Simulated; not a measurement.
Crystal: TeAs.

```
Te As
1.0
     0.00000    2.96767    2.96767
     2.96767    0.00000    2.96767
     2.96767    2.96767    0.00000
Te As
1 1
Direct
  0.50000 0.50000 0.50000
  0.00000 0.00000 0.00000
```

The cell comes from a database or a generator and needn't be the stable form of this composition.

| Item | Value |
| --- | --- |
| Program | unnamed code |
| Task | relaxation of cell and atoms |
| Functional | HSE03 |
| Potentials or basis | built-in PAW |
| Cutoff | 420 eV (not typed: the program's choice for these potentials) |
| k mesh | 4 × 4 × 4 |
| Occupations | fermi-dirac, width 0.05 eV |
| Spin | no spin polarisation |

At the start: volume 26.14 Å³/atom.

How do energy, volume and symmetry change on relaxing?

It ends after 4 steps and the volume is 25.24 Å³/atom (-3.4 %); space group Fm-3m (No. 225, to 0.05 Å).

The path:
| step | energy change (eV) | largest force (eV/Å) | volume (Å³) |
| --- | --- | --- | --- |
| 1 | 0.0000 | 0.0000 | 52.27 |
| 2 | -0.0051 | 0.0000 | 49.03 |
| 3 | -0.0137 | 0.0000 | 50.49 |
| 4 | -0.0132 | 0.0000 | 50.49 |

Final structure:
```xyz
2
Lattice="0.0000 2.9335 2.9335 2.9335 0.0000 2.9335 2.9335 2.9335 0.0000" Properties=species:S:1:pos:R:3 pbc="T T T"
Te    2.9335    2.9335    2.9335
As    0.0000    0.0000    0.0000
```

Caveat: the k mesh is coarse (spacing up to 0.46 Å⁻¹), so the values aren't converged, least of all with exact exchange; the plane-wave basis is chosen anew once the cell has moved, so the energies of steps on either side of that aren't comparable; the PAW data sets come from PBE, with cores solved anew for the run's functional, which leaves a small shift of forces and pressure.

Cost: the HSE03 cell relaxation behind this (2 atoms in its input) took 46 s of wall time on one NVIDIA H100 GPU, with 2 threads of AMD EPYC 7R13 (Zen 3). The host was shared, so the time is rough. The program was a development build.
